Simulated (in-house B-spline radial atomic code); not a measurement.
# Bh¹⁰⁺: excited configurations

Aim: the energies of several excited configurations of Bh¹⁰⁺ above a reference configuration, each from its own self-consistent run.

The numbers are computed with in-house B-spline radial atomic code version 1 (Dirac-Hartree-Fock, average of configuration, Fermi nucleus, basis-set limit), except any that are marked as measured or tabulated.

### 1 The system

- element: bohrium (Z = 107)
- charge: +10
- electrons: 97
- configuration: [Rn] 5f11
- Hamiltonian: Dirac-Coulomb
- nucleus: Fermi, rms radius 5.973 fm

Outer shells as boxes (Hund's rule):

[Rn] 5f11
```
[Rn] core
5f [↑↓][↑↓][↑↓][↑↓][↑ ][↑ ][↑ ]
```

The boxes draw the filling by Hund's rule, which heavy ions in jj coupling don't follow; these runs average over all states of the configuration.

The run's settings:

```ini
Z = 107
electrons = 97.0
configuration = [Rn] 5f11
hamiltonian = dirac
method = hf
spin_polarised = False
nucleus = fermi
rms_radius = 5.973322202599964
mass_number = 270
atomic_mass = 270.133366
speed_of_light = 137.035999084
```

From the earlier run of the reference: total energy -41743.173951 hartree. Levels, eight at most:

```tsv
orbital	occupation	energy (eV)	<r> (bohr)
5p3/2	4	-560.36	0.5887
5d3/2	4	-409.23	0.6293
5d5/2	6	-385.57	0.6539
6s1/2	2	-264.06	1.012
6p1/2	2	-224.43	1.069
5f5/2	4.71429	-209.82	0.7650
5f7/2	6.28571	-205.19	0.7803
6p3/2	4	-186.73	1.237
```

### 2 Configuration [Rn] 5f10 10d1

The settings differ from step 1 so:

```diff
@@ -2,3 +2,3 @@
 electrons = 97.0
-configuration = [Rn] 5f11
+configuration = [Rn] 5f10 10d1
 hamiltonian = dirac
```

From the run's result record (rounded, not every field):

```text
{
  "status": "converged",
  "iterations": 10,
  "energy [hartree]": {"total": -41736.7054699, "kinetic": 56748.1783253, "nuclear": -112319.894237, "coulomb": 14443.6803522, "exact_exchange": -608.669910039},
  "breit [hartree]": {"gaunt": 74.10574, "retardation": -7.608259, "frequency_dependence": -2.076064},
  "qed [hartree]": {"self_energy": 68.25265, "uehling": -22.21088, "wichmann_kroll": 1.363603},
  "recoil [hartree]": 0.04335379,
  "total_with_corrections [hartree]": -41624.8353267,
  "orbitals [hartree, bohr; first row names the columns]": [
    ["name", "occ", "eps", "<r>"],
    ["1s1/2", 2.0, -6263.2834, 0.010697],
    ["2s1/2", 2.0, -1258.6103, 0.043931],
    ["2p1/2", 2.0, -1220.7034, 0.034604],
    ["2p3/2", 4.0, -912.15235, 0.047076],
    ["3s1/2", 2.0, -341.69171, 0.11565],
    ["3p1/2", 2.0, -324.01045, 0.10752],
    ["3p3/2", 4.0, -249.62174, 0.12968],
    ["3d3/2", 4.0, -222.57149, 0.11098],
    ["3d5/2", 6.0, -209.22803, 0.11716],
    ["4s1/2", 2.0, -101.92185, 0.24855],
    ["4p1/2", 2.0, -93.474068, 0.24473],
    ["4p3/2", 4.0, -72.451238, 0.28484],
    ["4d3/2", 4.0, -59.33028, 0.27717],
    ["4d5/2", 6.0, -55.756683, 0.28832],
    ["5s1/2", 2.0, -30.973356, 0.49832],
    ["5p1/2", 2.0, -27.231695, 0.50924],
    ["5p3/2", 4.0, -21.430435, 0.58704],
    ["4f5/2", 6.0, -38.521483, 0.26885],
    ["4f7/2", 8.0, -37.504114, 0.27408],
    ["5d3/2", 4.0, -15.847514, 0.62644],
    ["5d5/2", 6.0, -14.970126, 0.65051],
    ["6s1/2", 2.0, -10.386508, 0.9998],
    ["6p1/2", 2.0, -8.9016563, 1.053],
    ["6p3/2", 4.0, -7.4537688, 1.2128],
    ["5f5/2", 4.2857, -8.4948309, 0.75376],
    ["5f7/2", 5.7143, -8.3200627, 0.76811],
    ["10d3/2", 0.4, -1.0501962, 7.6407],
    ["10d5/2", 0.6, -1.0373499, 7.7381]
  ],
  "sum_r [bohr^k]": {"-1": 1050.275, "1": 46.29663, "2": 94.35518},
  "energy_minus_base [hartree]": 6.46848061,
  "energy_minus_base_with_corrections [hartree]": 6.47750185
}
```

Wall time 2 s (1 thread, shared host).

energy_minus_base is the energy less that of the reference run.

### 3 Configuration [Xe] 4f14 5d10 5f11 6s2 6p5 9p1

The settings differ from step 2 so:

```diff
@@ -2,3 +2,3 @@
 electrons = 97.0
-configuration = [Rn] 5f10 10d1
+configuration = [Xe] 4f14 5d10 5f11 6s2 6p5 9p1
 hamiltonian = dirac
```

From the record:

```text
{
  "status": "converged",
  "iterations": 10,
  "energy [hartree]": {"total": -41737.5089697, "kinetic": 56745.9271738, "nuclear": -112348.079021, "coulomb": 14473.6963296, "exact_exchange": -609.053451982},
  "breit [hartree]": {"gaunt": 74.08568, "retardation": -7.605433, "frequency_dependence": -2.074922},
  "qed [hartree]": {"self_energy": 68.24737, "uehling": -22.20986, "wichmann_kroll": 1.36353},
  "recoil [hartree]": 0.0433516,
  "total_with_corrections [hartree]": -41625.6592587,
  "orbitals [hartree, bohr; first row names the columns]": [
    ["name", "occ", "eps", "<r>"],
    ["1s1/2", 2.0, -6263.0028, 0.010697],
    ["2s1/2", 2.0, -1258.2865, 0.04393],
    ["2p1/2", 2.0, -1220.3878, 0.034604],
    ["2p3/2", 4.0, -911.82424, 0.047076],
    ["3s1/2", 2.0, -341.33161, 0.11565],
    ["3p1/2", 2.0, -323.65199, 0.10752],
    ["3p3/2", 4.0, -249.26146, 0.12968],
    ["3d3/2", 4.0, -222.2163, 0.11097],
    ["3d5/2", 6.0, -208.87125, 0.11716],
    ["4s1/2", 2.0, -101.56891, 0.24857],
    ["4p1/2", 2.0, -93.120451, 0.24476],
    ["4p3/2", 4.0, -72.102542, 0.28489],
    ["4d3/2", 4.0, -58.984088, 0.27721],
    ["4d5/2", 6.0, -55.411517, 0.28837],
    ["5s1/2", 2.0, -30.649606, 0.49894],
    ["5p1/2", 2.0, -26.914, 0.51045],
    ["5p3/2", 4.0, -21.135828, 0.58918],
    ["4f5/2", 6.0, -38.177345, 0.2689],
    ["4f7/2", 8.0, -37.160383, 0.27414],
    ["5d3/2", 4.0, -15.580982, 0.62819],
    ["5d5/2", 6.0, -14.711452, 0.65268],
    ["5f5/2", 4.7143, -8.238309, 0.76009],
    ["5f7/2", 6.2857, -8.0681306, 0.77493],
    ["6s1/2", 2.0, -10.136581, 1.0042],
    ["6p1/2", 1.6667, -8.7105331, 1.0593],
    ["6p3/2", 3.3333, -7.2985806, 1.2208],
    ["9p1/2", 0.33333, -1.7069878, 4.799],
    ["9p3/2", 0.66667, -1.5967366, 5.1334]
  ],
  "sum_r [bohr^k]": {"-1": 1050.539, "1": 43.37415, "2": 55.78568},
  "energy_minus_base [hartree]": 5.66498086,
  "energy_minus_base_with_corrections [hartree]": 5.65356988
}
```

Run time: 1.9 s. Hardware: 1 thread, shared host.

### 4 Configuration [Xe] 4f13 5d10 5f11 6s2 6p6 8f1

The settings differ from step 3 so:

```diff
@@ -2,3 +2,3 @@
 electrons = 97.0
-configuration = [Xe] 4f14 5d10 5f11 6s2 6p5 9p1
+configuration = [Xe] 4f13 5d10 5f11 6s2 6p6 8f1
 hamiltonian = dirac
```

From the record:

```text
{
  "status": "converged",
  "iterations": 10,
  "energy [hartree]": {"total": -41708.2714772, "kinetic": 56724.633237, "nuclear": -112204.295656, "coulomb": 14376.6584489, "exact_exchange": -605.267507223},
  "breit [hartree]": {"gaunt": 74.09642, "retardation": -7.609287, "frequency_dependence": -2.077447},
  "qed [hartree]": {"self_energy": 68.26425, "uehling": -22.21367, "wichmann_kroll": 1.363775},
  "recoil [hartree]": 0.04336535,
  "total_with_corrections [hartree]": -41596.4040636,
  "orbitals [hartree, bohr; first row names the columns]": [
    ["name", "occ", "eps", "<r>"],
    ["1s1/2", 2.0, -6264.3969, 0.010697],
    ["2s1/2", 2.0, -1259.7957, 0.043932],
    ["2p1/2", 2.0, -1221.8709, 0.034605],
    ["2p3/2", 4.0, -913.34502, 0.047078],
    ["3s1/2", 2.0, -342.93642, 0.11564],
    ["3p1/2", 2.0, -325.25082, 0.10751],
    ["3p3/2", 4.0, -250.84536, 0.12964],
    ["3d3/2", 4.0, -223.79673, 0.11094],
    ["3d5/2", 6.0, -210.45227, 0.11712],
    ["4s1/2", 2.0, -102.84755, 0.24804],
    ["4p1/2", 2.0, -94.398959, 0.24416],
    ["4p3/2", 4.0, -73.244244, 0.28396],
    ["4d3/2", 4.0, -60.122162, 0.27607],
    ["4d5/2", 6.0, -56.516028, 0.2871],
    ["5s1/2", 2.0, -31.27916, 0.49547],
    ["5p1/2", 2.0, -27.526459, 0.50596],
    ["5p3/2", 4.0, -21.624208, 0.58297],
    ["4f5/2", 5.5714, -39.432725, 0.26637],
    ["4f7/2", 7.4286, -38.402182, 0.27148],
    ["5d3/2", 4.0, -16.022843, 0.62072],
    ["5d5/2", 6.0, -15.124431, 0.64452],
    ["5f5/2", 4.7143, -8.5651247, 0.74295],
    ["5f7/2", 6.2857, -8.3824039, 0.75721],
    ["6s1/2", 2.0, -10.370986, 0.99443],
    ["6p1/2", 2.0, -8.8784515, 1.047],
    ["6p3/2", 4.0, -7.4149713, 1.2069],
    ["8f5/2", 0.42857, -1.5238776, 4.9232],
    ["8f7/2", 0.57143, -1.5166228, 4.951]
  ],
  "sum_r [bohr^k]": {"-1": 1049.195, "1": 43.72244, "2": 55.76474},
  "energy_minus_base [hartree]": 34.9024733,
  "energy_minus_base_with_corrections [hartree]": 34.908765
}
```

It took 1.9 s on 1 thread, shared host.

### 5 [Rn] 5f10 7d1

The settings differ from step 4 so:

```diff
@@ -2,3 +2,3 @@
 electrons = 97.0
-configuration = [Xe] 4f13 5d10 5f11 6s2 6p6 8f1
+configuration = [Rn] 5f10 7d1
 hamiltonian = dirac
```

From the record:

```text
{
  "status": "converged",
  "iterations": 10,
  "energy [hartree]": {"total": -41738.5819112, "kinetic": 56749.9962314, "nuclear": -112348.875109, "coulomb": 14469.0319841, "exact_exchange": -608.73501808},
  "breit [hartree]": {"gaunt": 74.10657, "retardation": -7.608418, "frequency_dependence": -2.076039},
  "qed [hartree]": {"self_energy": 68.25239, "uehling": -22.21079, "wichmann_kroll": 1.363598},
  "recoil [hartree]": 0.0433565,
  "total_with_corrections [hartree]": -41626.7112454,
  "orbitals [hartree, bohr; first row names the columns]": [
    ["name", "occ", "eps", "<r>"],
    ["1s1/2", 2.0, -6263.0115, 0.010697],
    ["2s1/2", 2.0, -1258.3384, 0.043931],
    ["2p1/2", 2.0, -1220.4314, 0.034604],
    ["2p3/2", 4.0, -911.88062, 0.047076],
    ["3s1/2", 2.0, -341.42256, 0.11565],
    ["3p1/2", 2.0, -323.74105, 0.10752],
    ["3p3/2", 4.0, -249.35295, 0.12968],
    ["3d3/2", 4.0, -222.30227, 0.11098],
    ["3d5/2", 6.0, -208.95899, 0.11716],
    ["4s1/2", 2.0, -101.65531, 0.24855],
    ["4p1/2", 2.0, -93.207589, 0.24473],
    ["4p3/2", 4.0, -72.185262, 0.28485],
    ["4d3/2", 4.0, -59.064518, 0.27717],
    ["4d5/2", 6.0, -55.491078, 0.28833],
    ["5s1/2", 2.0, -30.711311, 0.49835],
    ["5p1/2", 2.0, -26.970075, 0.50927],
    ["5p3/2", 4.0, -21.169845, 0.58711],
    ["4f5/2", 6.0, -38.255307, 0.26886],
    ["4f7/2", 8.0, -37.238003, 0.27409],
    ["5d3/2", 4.0, -15.587953, 0.62656],
    ["5d5/2", 6.0, -14.710976, 0.65065],
    ["6s1/2", 2.0, -10.136895, 1.0007],
    ["6p1/2", 2.0, -8.6550148, 1.0542],
    ["6p3/2", 4.0, -7.2123509, 1.2146],
    ["5f5/2", 4.2857, -8.2374994, 0.75447],
    ["5f7/2", 5.7143, -8.0630061, 0.76887],
    ["7d3/2", 0.4, -2.956628, 2.6177],
    ["7d5/2", 0.6, -2.8948805, 2.6782]
  ],
  "sum_r [bohr^k]": {"-1": 1050.546, "1": 41.2723, "2": 36.14081},
  "energy_minus_base [hartree]": 4.5920393,
  "energy_minus_base_with_corrections [hartree]": 4.60158316
}
```

Wall time 1.8 s (1 thread, shared host).

Radial density 4πr²n(r) and radial functions P(r) = rR(r):

```tsv
r (bohr)	4πr²n	5f7/2	7d5/2
0.00148	81.89	0.0000	0.0000
0.00235	122.1	0.0000	0.0001
0.00373	162.9	0.0000	0.0004
0.00591	185.0	0.0001	0.0013
0.00937	173.6	0.0003	0.0043
0.0149	157.2	0.0016	0.0136
0.0235	190.2	0.0076	0.0378
0.0373	211.5	0.0335	0.0885
0.0591	176.5	0.1232	0.1501
0.0937	216.3	0.3491	0.1268
0.149	151.0	0.6613	-0.0831
0.235	166.0	0.5906	-0.2073
0.373	75.99	-0.3154	0.1361
0.591	60.00	-1.2249	0.2605
0.937	27.05	-1.0011	-0.3451
1.49	5.646	-0.3091	-0.2548
2.35	0.6286	-0.0283	0.6961
3.73	0.1867	-0.0003	0.4437
5.91	0.0006195	0.0000	0.0264
9.37	3.302e-09	0.0000	0.0001
```

On the record's full grid the radial density has clear maxima near r = 0.0059, 0.037, 0.094, 0.23 bohr.

### 6 Run with [Xe] 4f14 5d9 5f11 6s2 6p6 9f1

The settings differ from step 5 so:

```diff
@@ -2,3 +2,3 @@
 electrons = 97.0
-configuration = [Rn] 5f10 7d1
+configuration = [Xe] 4f14 5d9 5f11 6s2 6p6 9f1
 hamiltonian = dirac
```

From the record:

```text
{
  "status": "converged",
  "iterations": 10,
  "energy [hartree]": {"total": -41729.9327542, "kinetic": 56740.8494569, "nuclear": -112297.389218, "coulomb": 14434.1657814, "exact_exchange": -607.558773986},
  "breit [hartree]": {"gaunt": 74.08374, "retardation": -7.604748, "frequency_dependence": -2.075958},
  "qed [hartree]": {"self_energy": 68.25319, "uehling": -22.21144, "wichmann_kroll": 1.363637},
  "recoil [hartree]": 0.04336491,
  "total_with_corrections [hartree]": -41618.0809719,
  "orbitals [hartree, bohr; first row names the columns]": [
    ["name", "occ", "eps", "<r>"],
    ["1s1/2", 2.0, -6263.4996, 0.010697],
    ["2s1/2", 2.0, -1258.8045, 0.04393],
    ["2p1/2", 2.0, -1220.9053, 0.034603],
    ["2p3/2", 4.0, -912.34135, 0.047075],
    ["3s1/2", 2.0, -341.8191, 0.11564],
    ["3p1/2", 2.0, -324.14347, 0.10752],
    ["3p3/2", 4.0, -249.7452, 0.12967],
    ["3d3/2", 4.0, -222.70353, 0.11097],
    ["3d5/2", 6.0, -209.35643, 0.11716],
    ["4s1/2", 2.0, -102.0255, 0.24854],
    ["4p1/2", 2.0, -93.576511, 0.24472],
    ["4p3/2", 4.0, -72.553695, 0.28482],
    ["4d3/2", 4.0, -59.427268, 0.27742],
    ["4d5/2", 6.0, -55.853063, 0.28861],
    ["5s1/2", 2.0, -31.019715, 0.49784],
    ["5p1/2", 2.0, -27.262583, 0.50867],
    ["5p3/2", 4.0, -21.444403, 0.58641],
    ["4f5/2", 6.0, -38.628323, 0.26876],
    ["4f7/2", 8.0, -37.610681, 0.27399],
    ["5d3/2", 3.6, -15.917233, 0.62525],
    ["5d5/2", 5.4, -15.038513, 0.64911],
    ["5f5/2", 4.7143, -8.5031128, 0.75186],
    ["5f7/2", 6.2857, -8.32608, 0.76611],
    ["6s1/2", 2.0, -10.390106, 0.99834],
    ["6p1/2", 2.0, -8.9029173, 1.0513],
    ["6p3/2", 4.0, -7.4488337, 1.2108],
    ["9f5/2", 0.42857, -1.1288647, 6.8111],
    ["9f7/2", 0.57143, -1.1241647, 6.8432]
  ],
  "sum_r [bohr^k]": {"-1": 1050.065, "1": 45.49705, "2": 80.70416},
  "energy_minus_base [hartree]": 13.2411964,
  "energy_minus_base_with_corrections [hartree]": 13.2318567
}
```

Run time: 2 s. Hardware: 1 thread, shared host.

### 7 Configuration [Xe] 4f14 5d10 5f11 6s2 6p5 8d1

The settings differ from step 6 so:

```diff
@@ -2,3 +2,3 @@
 electrons = 97.0
-configuration = [Xe] 4f14 5d9 5f11 6s2 6p6 9f1
+configuration = [Xe] 4f14 5d10 5f11 6s2 6p5 8d1
 hamiltonian = dirac
```

From the record:

```text
{
  "status": "converged",
  "iterations": 10,
  "energy [hartree]": {"total": -41737.803758, "kinetic": 56746.0533574, "nuclear": -112353.457115, "coulomb": 14478.6643241, "exact_exchange": -609.064324232},
  "breit [hartree]": {"gaunt": 74.08504, "retardation": -7.605363, "frequency_dependence": -2.074843},
  "qed [hartree]": {"self_energy": 68.24703, "uehling": -22.20979, "wichmann_kroll": 1.363525},
  "recoil [hartree]": 0.04335239,
  "total_with_corrections [hartree]": -41625.9547941,
  "orbitals [hartree, bohr; first row names the columns]": [
    ["name", "occ", "eps", "<r>"],
    ["1s1/2", 2.0, -6262.9512, 0.010697],
    ["2s1/2", 2.0, -1258.2331, 0.04393],
    ["2p1/2", 2.0, -1220.3346, 0.034604],
    ["2p3/2", 4.0, -911.77074, 0.047076],
    ["3s1/2", 2.0, -341.27849, 0.11565],
    ["3p1/2", 2.0, -323.59875, 0.10752],
    ["3p3/2", 4.0, -249.20841, 0.12968],
    ["3d3/2", 4.0, -222.16327, 0.11097],
    ["3d5/2", 6.0, -208.81827, 0.11716],
    ["4s1/2", 2.0, -101.51646, 0.24857],
    ["4p1/2", 2.0, -93.068001, 0.24476],
    ["4p3/2", 4.0, -72.050185, 0.28489],
    ["4d3/2", 4.0, -58.932093, 0.27721],
    ["4d5/2", 6.0, -55.359567, 0.28838],
    ["5s1/2", 2.0, -30.59818, 0.49895],
    ["5p1/2", 2.0, -26.862746, 0.51046],
    ["5p3/2", 4.0, -21.084704, 0.5892],
    ["4f5/2", 6.0, -38.125171, 0.26891],
    ["4f7/2", 8.0, -37.108234, 0.27414],
    ["5d3/2", 4.0, -15.530436, 0.6282],
    ["5d5/2", 6.0, -14.661015, 0.6527],
    ["5f5/2", 4.7143, -8.1881097, 0.76024],
    ["5f7/2", 6.2857, -8.017998, 0.7751],
    ["6s1/2", 2.0, -10.087396, 1.0045],
    ["6p1/2", 1.6667, -8.6622586, 1.0596],
    ["6p3/2", 3.3333, -7.2513149, 1.2212],
    ["8d3/2", 0.4, -1.9478972, 4.0406],
    ["8d5/2", 0.6, -1.9153536, 4.1128]
  ],
  "sum_r [bohr^k]": {"-1": 1050.589, "1": 42.44054, "2": 46.33089},
  "energy_minus_base [hartree]": 5.37019253,
  "energy_minus_base_with_corrections [hartree]": 5.35803444
}
```

Wall time 1.9 s (1 thread, shared host).

### 8 The excitation energies

| net move | configuration | energy above the reference (eV) | with Breit, QED, recoil (eV) | largest <r> (bohr) |
| --- | --- | --- | --- | --- |
| 5f → 7d | [Rn] 5f10 7d1 | 124.96 | 125.22 | 2.68 |
| 6p → 8d | [Xe] 4f14 5d10 5f11 6s2 6p5 8d1 | 146.13 | 145.80 | 4.11 |
| 6p → 9p | [Xe] 4f14 5d10 5f11 6s2 6p5 9p1 | 154.15 | 153.84 | 5.13 |
| 5f → 10d | [Rn] 5f10 10d1 | 176.02 | 176.26 | 7.74 |
| 5d → 9f | [Xe] 4f14 5d9 5f11 6s2 6p6 9f1 | 360.31 | 360.06 | 6.84 |
| 4f → 8f | [Xe] 4f13 5d10 5f11 6s2 6p6 8f1 | 949.74 | 949.92 | 4.95 |

Quantum defects of the promoted electron, δ = n − ζ/√(−2ε) with ζ = 11 and ε its orbital energy in hartree:

| promotion | δ |
| --- | --- |
| 5f → 7d | 2.448 |
| 6p → 8d | 2.399 |
| 6p → 9p | 2.914 |
| 5f → 10d | 2.382 |
| 5d → 9f | 1.671 |
| 4f → 8f | 1.691 |

What this shows: The lowest of them is 5f → 7d at 124.96 eV and the highest 4f → 8f at 949.74 eV. 2 of them lie more than 2 % above the ionisation threshold that Koopmans' theorem gives (186.73 eV), where such states can decay by emitting an electron. Two partly filled shells share a symmetry and can mix in the average, which may lower the energy, for: 6p → 9p; 5d → 9f; 4f → 8f. These are averages over configurations, without correlation, not spectroscopic levels.
